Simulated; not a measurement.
# SnSb: response to strain, part 2 of 2

SnSb is deformed so: zz strain of +1 %. What stress and forces result, by LAPW, PAW and all-electron datasets made for the crystal?

DFT LDA; a database cell (COD). «Crystal datasets» are all-electron PAW datasets made for this crystal. The steps go on from the part before.

### Step 5. Datasets made for this crystal

input.yaml

```yaml
crystal:
  lattice:
    - [0.0, 3.065, 3.09565]
    - [3.065, 0.0, 3.09565]
    - [3.065, 3.065, 0.0]
  atoms:
    - { symbol: Sn, position: [0.0, 0.0, 0.0] }
    - { symbol: Sb, position: [0.5, 0.5, 0.5] }
kpoints:
  mp_grid: { grid: [9, 9, 9] }
scf:
  occupations: { method: fermi_dirac, width: 0.03 }
hamiltonian:
  xc: lda
  pseudopotentials: { kind: all_electron, datasets: crystal }
output:
  forces: true
  stress: true
  eigenvalues: true
  efg: { contact_densities: true }
```

The run is started by

```
dft run input.yaml --threads 1 --pin off --max-ram 3072MiB --backend cpu --events-out ev --progress --plain --runs-dir out
```

What it wrote:

```text
hamiltonian.pseudopotentials.datasets: crystal makes datasets for this crystal and solves the spheres of its atoms anew in each pass: cutoff 240.0 eV, the density's 960.0 eV; for an error of 0.50 meV an atom under PBE, 1.0 meV for the cell; an energy difference from a run of another recipe may be off by several times the error for the cell, under r2SCAN by more, where some 0.1 meV an atom stays at smaller errors; Sn in spheres of 1.376 Å, 14 of its electrons in bands; Sb in spheres of 1.376 Å, 15 of its electrons in bands
Sn, Sb: output.efg is read without spin–orbit coupling, which moves field gradients at and beside such atoms by some per cent and up to a factor of two; PAW files take it under magnetization.noncollinear and magnetization.spin_orbit
Engine: dft
Pseudopotentials: kind: all_electron
Pseudopotential: Sn, paw, valence charge 14, recommended cutoff 240 eV (normal), Koelling and Harmon's equation, gaussian nucleus
Pseudopotential: Sb, paw, valence charge 15, recommended cutoff 240 eV (normal), Koelling and Harmon's equation, gaussian nucleus
Functional definition: SPW92
  exchange = slater_x
  correlation = pw_c
Crystal: 2 atoms, lattice volume = 58.162 Å³
Basis set: ecut = 240 eV, 531 PW (Γ)
Bands: 19, of which v1, the nominal top of the filled ones, is band 15 counted from 1 (14 counted from 0)
Symmetry: 16 space group operations
Space group: I4/mmm (ITA 139), of the structure as read, at distance tolerance 3.9e-5 Å
k-points: 75 of 729
Non-local potential: Sn, projectors of the file, l = 0: 1, l = 1: 1, l = 2: 2
Non-local potential: Sb, projectors of the file, l = 0: 1, l = 1: 1, l = 2: 2
PAW form: soft (Blöchl's): semilocal exchange-correlation on the pseudo side does not see the compensation charge
PAW one-centre angular grid: Sn, 590 points (default); XC on its mesh's 1863 points in the sphere
PAW one-centre angular grid: Sb, 590 points (default); XC on its mesh's 1863 points in the sphere
Initial density: superposition of atomic densities (neutral atoms: chi_scale 0, normalization atom)
Initial wavefunctions: pseudopotential atomic-orbital guess
Functional: x = slater, c = lda
iter 1 solved again at ethr=4.51e-4 eV; its pass at ethr=1.00e-1 eV (dr2=1.31e-1 eV) is discarded
SCF iter   1: F=—  HF=-344164.674098 eV  |F-HF|=—  |Δ(HF+E_count)|=         —  Δρ=1.36e-2  dr2=1.26e-1  ethr=4.51e-4  ⟨swp⟩=4.3  Hψ=7725  notcnv=0
preconditioner: auto → Kerker (q_TF=auto, 2.430 Å⁻¹)  [metal: Δε(μ)=0.011 eV  Ē_g=17.220 eV  σ=0.030 eV  W_gap=0.09  n_scr=14 (ndim 8)  ℏωp=21.2 eV  f_vac=0.000  D(μ)=1.99/eV (n_scr^D=14)]
SCF iter   2: F=—  HF=-344164.634629 eV  |F-HF|=—  |Δ(HF+E_count)|=   3.95e-2  Δρ=8.73e-3  dr2=4.82e-2  ethr=4.36e-4  ⟨swp⟩=2.1  Hψ=2854  notcnv=0  defer=1
iter 3 solved again at ethr=1.35e-5 eV; its pass at ethr=1.66e-4 eV (dr2=3.91e-3 eV) is discarded
SCF iter   3: F=—  HF=-344164.616371 eV  |F-HF|=—  |Δ(HF+E_count)|=   1.83e-2  Δρ=2.34e-3  dr2=3.89e-3  ethr=1.35e-5  ⟨swp⟩=2.0  Hψ=5927  notcnv=0  defer=1
SCF iter   4: F=—  HF=-344164.615481 eV  |F-HF|=—  |Δ(HF+E_count)|=   8.90e-4  Δρ=1.04e-3  dr2=6.91e-4  ethr=1.34e-5  ⟨swp⟩=2.2  Hψ=2552  notcnv=0
SCF iter   5: F=—  HF=-344164.615512 eV  |F-HF|=—  |Δ(HF+E_count)|=   3.05e-5  Δρ=3.15e-4  dr2=9.53e-5  ethr=2.38e-6  ⟨swp⟩=2.0  Hψ=3064  notcnv=0  defer=1
SCF iter   6: F=—  HF=-344164.615488 eV  |F-HF|=—  |Δ(HF+E_count)|=   2.33e-5  Δρ=7.32e-5  dr2=4.85e-6  ethr=3.29e-7  ⟨swp⟩=3.0  Hψ=3153  notcnv=0  defer=1
SCF iter   7: F=—  HF=-344164.615488 eV  |F-HF|=—  |Δ(HF+E_count)|=   6.75e-9  Δρ=3.44e-5  dr2=1.22e-6  ethr=1.67e-8  ⟨swp⟩=3.0  Hψ=2923  notcnv=0
SCF iter   8: F=-344164.615488 eV  HF=-344164.615488 eV  |F-HF|=5.39e-8  |Δ(HF+E_count)|=   7.52e-8  Δρ=5.41e-6  dr2=3.51e-8  ethr=4.21e-9  ⟨swp⟩=3.0  Hψ=2799  notcnv=0
SCF 1 converged in 8 iterations: F = -344164.615489 eV  dr2 = 3.51e-8
  Residual-converged pass: ⟨swp⟩=3.0  Hψ=3523  notcnv=0  max |occ|·‖R‖ = 5.0e-6 eV (tolerance 5.3e-6 eV)  dr2=3.40e-8  dr2_onsite=3.21e-8  max |Δocc| = 2.9e-10
SCF converged after 8 iterations
Free energy (F): -344164.615489 eV
Harris-Foulkes:  -344164.615489 eV  (|F-HF|=5.39e-8)
Internal energy: -344164.610272 eV  (E = F + TS)
E sigma→0 (E₀):  -344164.612881 eV
Entropy (-TS):   -0.005217 eV (-2.609 meV/atom)
Past the cutoff: the bands carry plane waves up to 1.75 times it, of which those up to 1.5 times it add -0.000394 eV an atom, each by itself; the spheres take 0.000912 eV an atom off the energy for waves past 1.75 times it
By the cutoff:   a pressure is off by up to 0.010 GPa (1.2 times the spheres' own share and the shells' term, over an atom's volume, and 0.004 GPa: a bound that held against runs at twice the plane waves)
Past the cutoffs: a stress includes 0.0024 GPa for waves and charges beyond them, in addition to the slope of what the spheres take
In the spheres:  the bands' charges fall short by 1.5e-6 e at most (sound up to 1e-3)
Fermi energy:    12.298179 eV
--- Per-component energies (eV) ---
  The terms above E_closure are by the made datasets' own strengths, without shells solved beside the bands.
--- Forces (eV/Å), atoms counted from 1 ---
  atom   1  Sn    -0.00000000     0.00000000     0.00000000
  atom   2  Sb     0.00000000     0.00000000     0.00000000
  max |Σ_I F_I| component: 1.18e-29 eV/Å
--- Stress (GPa, compression-positive) ---
       -2.722023       0.000000       0.000000
        0.000000      -2.722023       0.000000
        0.000000      -0.000000      -3.369001
  P = ⅓ Tr σ = -2.9377 GPa (-29.377 kbar)
--- PAW observables at the nuclei: V_zz in 10²¹ V/m², potentials from the cell's mean, atoms counted from 1 ---
  atom   1  Sn V_zz =    +0.707137   η = 0.0000   by run symmetry: allowed
            electrostatic potential = -8169.141202 V   contact ρ = 1231374.305262 e/Å³
  atom   2  Sb V_zz =    -0.815724   η = 0.0000   by run symmetry: allowed
            electrostatic potential = -8405.836885 V   contact ρ = 1344616.961784 e/Å³
--- Band table (eV; the first three rows and the last of 75) ---
  k-point 0: bands = ["-16.3235", "-16.3169", "-16.3091", "-16.3047", "-16.3047", "-8.9536", "-8.9520", "-8.9409", "-8.9396", "-8.9396", "0.6478", "9.6681", "11.5147", "11.5147", "11.6505", "16.6282", "16.9134"]
  k-point 1: bands = ["-16.3232", "-16.3166", "-16.3087", "-16.3045", "-16.3044", "-8.9551", "-8.9533", "-8.9404", "-8.9392", "-8.9388", "0.7846", "8.7629", "11.5417", "11.6186", "12.1780", "16.0498", "16.2730"]
  k-point 2: bands = ["-16.3225", "-16.3160", "-16.3078", "-16.3039", "-16.3034", "-8.9589", "-8.9568", "-8.9397", "-8.9372", "-8.9366", "1.1901", "7.2459", "11.6433", "11.6932", "12.8409", "14.9925", "15.1510"]
  k-point 74: bands = ["-16.3210", "-16.3179", "-16.3103", "-16.2994", "-16.2993", "-8.9778", "-8.9498", "-8.9450", "-8.9266", "-8.9262", "3.1437", "6.3282", "7.3972", "9.6437", "9.8692", "15.4031", "18.3771"]
```

It took 11 s on 1 thread of Arm Neoverse V2, shared host; peak memory 0.48 GiB.

Read from it: pressure -2.94 GPa; no gap; Vzz Sn1 0.71 (η = 0.00), Sb2 -0.82 (η = 0.00) (10²¹ V/m²).

### Step 6. Stress and forces compared

Stress (GPa, compression positive):

```csv
method,xx,yy,zz,yz,xz,xy
LAPW,-2.72,-2.72,-3.37,0.00,0.00,0.00
PAW,-2.74,-2.74,-3.39,0.00,0.00,0.00
crystal datasets,-2.72,-2.72,-3.37,0.00,0.00,0.00
```

| method | pressure (GPa) | Vzz Sn1 (10²¹ V/m²) | Vzz Sb2 (10²¹ V/m²) | SCF cycles, all passes |
| --- | --- | --- | --- | --- |
| LAPW | -2.94 | – | – | 9 |
| PAW | -2.96 | 0.69 | -0.82 | 7 |
| crystal datasets | -2.94 | 0.71 | -0.82 | 8 |

### Step 7. Outcome

The summary covers parts 1 to 2.

| quantity | value |
| --- | --- |
| pressure | LAPW -2.94, PAW -2.96, crystal datasets -2.94 GPa |
| largest shear or deviatoric stress (LAPW) | 0.43 GPa |

The largest part of the stress beyond the pressure is 0.43 GPa in size, in the zz component; the atoms are carried along and not relaxed. No run of the undeformed cell stands beside it, so the pressure holds what the given cell had before the change. PAW: stress within 0.02 GPa of LAPW. Crystal datasets: stress within 0.01 GPa of LAPW. Spin-orbit coupling is left out, though the cell holds Sb; in elements this heavy it can shift bands and gaps by tenths of an eV.
